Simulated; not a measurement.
Program: an electronic-structure code.

input.yaml

```yaml
crystal:
  lattice:
    - [7.9682, 0.0, 0.0]
    - [0.0, 5.6741, 5.6916]
    - [0.0, -5.6741, 5.6916]
  atoms:
    - { symbol: Ba, position: [-0.00039128, -0.00396037, 0.00594747] }
    - { symbol: Ti, position: [0.25868544, 0.25462205, 0.26055304] }
    - { symbol: O, position: [3.037e-05, 0.25822109, 0.23298875] }
    - { symbol: O, position: [0.2376472, 0.23879533, 0.50125555] }
    - { symbol: O, position: [0.25679047, 0.49697553, 0.26230955] }
    - { symbol: Ba, position: [0.00265353, -0.01948796, 0.34983964] }
    - { symbol: Ti, position: [0.26127168, 0.26451313, 0.77046265] }
    - { symbol: O, position: [0.00058108, 0.27771405, 0.7814714] }
    - { symbol: O, position: [0.26300478, 0.2619439, 1.00357901] }
    - { symbol: O, position: [0.25704369, 0.50179608, 0.74860727] }
    - { symbol: Ba, position: [0.00019712, 0.49960348, 0.00648237] }
    - { symbol: Ti, position: [0.26201443, 0.73400945, 0.24612717] }
    - { symbol: O, position: [0.00024797, 0.72245801, 0.22963452] }
    - { symbol: O, position: [0.24055783, 0.75935189, 0.50512655] }
    - { symbol: O, position: [0.26985701, 0.99982934, 0.23175936] }
    - { symbol: Ba, position: [0.00051752, 0.50080187, 0.50677691] }
    - { symbol: Ti, position: [0.25742427, 0.74455174, 0.75565402] }
    - { symbol: O, position: [0.00019932, 0.73987631, 0.77491176] }
    - { symbol: O, position: [0.26210702, 0.7377747, 1.00568721] }
    - { symbol: O, position: [0.26813704, 1.00058807, 0.77827613] }
    - { symbol: Ba, position: [0.50036542, -0.00119651, 0.00658821] }
    - { symbol: Ti, position: [0.74345257, 0.25440424, 0.26040749] }
    - { symbol: O, position: [0.50056095, 0.25447676, 0.26413895] }
    - { symbol: O, position: [0.7626782, 0.23919543, 0.50249104] }
    - { symbol: O, position: [0.74416613, 0.49701509, 0.26293751] }
    - { symbol: Ba, position: [0.50024301, -0.00148818, 0.50614621] }
    - { symbol: Ti, position: [0.73765988, 0.26513777, 0.76989426] }
    - { symbol: O, position: [0.49994111, 0.25904178, 0.74700743] }
    - { symbol: O, position: [0.73759761, 0.26183226, 1.00380098] }
    - { symbol: O, position: [0.74309072, 0.50180507, 0.74897632] }
    - { symbol: Ba, position: [0.5004305, 0.50114591, 0.00698182] }
    - { symbol: Ti, position: [0.73968037, 0.73461988, 0.24684016] }
    - { symbol: O, position: [0.50054547, 0.74029784, 0.26127703] }
    - { symbol: O, position: [0.76026759, 0.75951111, 0.50577105] }
    - { symbol: O, position: [0.73267235, 0.99960438, 0.23293076] }
    - { symbol: Ba, position: [0.50023389, 0.50142518, 0.5064772] }
    - { symbol: Ti, position: [0.74196195, 0.74418424, 0.75610537] }
    - { symbol: O, position: [0.50001367, 0.74485714, 0.74716108] }
    - { symbol: O, position: [0.73854658, 0.73778871, 1.00596192] }
    - { symbol: O, position: [0.73034086, 1.00020787, 0.77909433] }
    - { symbol: Ba, position: [-0.00199183, 1.01959787, 0.66208172] }
basis:
  ecutwfc: 420.0
kpoints:
  mp_grid: { grid: [2, 2, 2] }
hamiltonian:
  xc: pbe
  pseudopotentials: { kind: paw, paw: { folder: soft_1 } }
scf:
  occupations: { method: gaussian, width: 0.02 }
  lower_state_search: "off"
  max_iter: 74
neb:
  images: 5
  f_tol: 0.05
  initial_path: idpp
  max_iterations: 8
  spring: 2.0
  final_atoms:
    - { symbol: Ba, position: [0.0001638, 0.00604851, -0.00478958] }
    - { symbol: Ti, position: [0.25770763, 0.26002937, 0.25418775] }
    - { symbol: O, position: [2.223e-05, 0.23290171, 0.25792472] }
    - { symbol: O, position: [0.25634624, 0.26250842, 0.49661743] }
    - { symbol: O, position: [0.23747624, 0.50202657, 0.23870411] }
    - { symbol: Ba, position: [5.055e-05, 0.00645499, 0.49941794] }
    - { symbol: Ti, position: [0.26127483, 0.24677717, 0.73391989] }
    - { symbol: O, position: [1.483e-05, 0.22974342, 0.72221887] }
    - { symbol: O, position: [0.26870013, 0.23234532, 0.99947552] }
    - { symbol: O, position: [0.24022647, 0.5050776, 0.7591138] }
    - { symbol: Ba, position: [0.00018747, 0.34996384, -0.01976605] }
    - { symbol: Ti, position: [0.26181168, 0.76983422, 0.26464144] }
    - { symbol: O, position: [-2.351e-05, 0.7817322, 0.27756434] }
    - { symbol: O, position: [0.25702062, 0.7487583, 0.50154409] }
    - { symbol: O, position: [0.26274832, 1.00377312, 0.26154681] }
    - { symbol: Ba, position: [3.708e-05, 0.5066277, 0.5003446] }
    - { symbol: Ti, position: [0.25768673, 0.75603474, 0.74420832] }
    - { symbol: O, position: [-4.04e-06, 0.77475205, 0.73964688] }
    - { symbol: O, position: [0.26892274, 0.7785602, 1.00003228] }
    - { symbol: O, position: [0.26168115, 1.0056764, 0.73757039] }
    - { symbol: Ba, position: [0.50001406, 0.00650074, -0.00147891] }
    - { symbol: Ti, position: [0.74243971, 0.26029021, 0.25414956] }
    - { symbol: O, position: [0.5000384, 0.26421545, 0.25424423] }
    - { symbol: O, position: [0.74373636, 0.26254013, 0.49662741] }
    - { symbol: O, position: [0.76254155, 0.50188383, 0.23863391] }
    - { symbol: Ba, position: [0.49996787, 0.00670844, 0.50080208] }
    - { symbol: Ti, position: [0.73885645, 0.24684098, 0.73395586] }
    - { symbol: O, position: [0.50004919, 0.26124681, 0.73992752] }
    - { symbol: O, position: [0.73152547, 0.23230255, 0.99946699] }
    - { symbol: O, position: [0.75982953, 0.50506913, 0.7592098] }
    - { symbol: Ba, position: [0.49999338, 0.50634152, -0.00134748] }
    - { symbol: Ti, position: [0.73814556, 0.77014904, 0.26468059] }
    - { symbol: O, position: [0.49999454, 0.7470259, 0.25891594] }
    - { symbol: O, position: [0.74296326, 0.74870599, 0.50155706] }
    - { symbol: O, position: [0.73724564, 1.0037469, 0.26160664] }
    - { symbol: Ba, position: [0.49999141, 0.50653588, 0.5007582] }
    - { symbol: Ti, position: [0.74227414, 0.75614721, 0.7441437] }
    - { symbol: O, position: [0.50000272, 0.74713506, 0.74458786] }
    - { symbol: O, position: [0.73092884, 0.77867486, 1.00006324] }
    - { symbol: O, position: [0.73833342, 1.00566183, 0.73753611] }
    - { symbol: Ba, position: [-0.0002039, 0.6622142, 1.01962978] }
  order_check: true
  n_images: 5
```

Command:

```bash
$ dft run input.yaml --threads 4 --pin off --max-ram 10240MiB --backend cpu --events-out ev --progress --plain --runs-dir out
```

**Question.** What happens when this is run?

**Answer.** The input was rejected before any iteration.

```
Error: YAML parse error: error: line 108 column 3: unknown field `n_images`, expected one of images, spring, climbing, order_check, relax_end_points, f_tol, exx_force_gate, max_iterations, max_displacement, density_extrapolation, optimiser, initial_path, freeze_fraction, magnetization_jump, magnetization_bend, levels_near_fermi, parallel_images, constraints, final_atoms
   --> <input>:108:3
    |
106 |     - { symbol: Ba, position: [-0.0002039, 0.6622142, 1.01962978] }
107 |   order_check: true
108 |   n_images: 5
    |   ^ unknown field `n_images`, expected one of images, spring, climbing, order_check, relax_end_points, f_tol, exx_force_gate, max_iterations, max_displacement, density_extrapolation, optimiser, initial_path, freeze_fraction, magnetization_jump, magnetization_bend, levels_near_fermi, parallel_images, constraints, final_atoms
109 | checkpoint: { write: ck, compress: false, write_wavefunctions: fals…
```

Time and hardware: the PBE path search behind this (41 atoms in its input) lasted 0.03 s of wall time on 4 threads of Arm Neoverse V1. The host was shared, so the time is rough. The program was a development build.
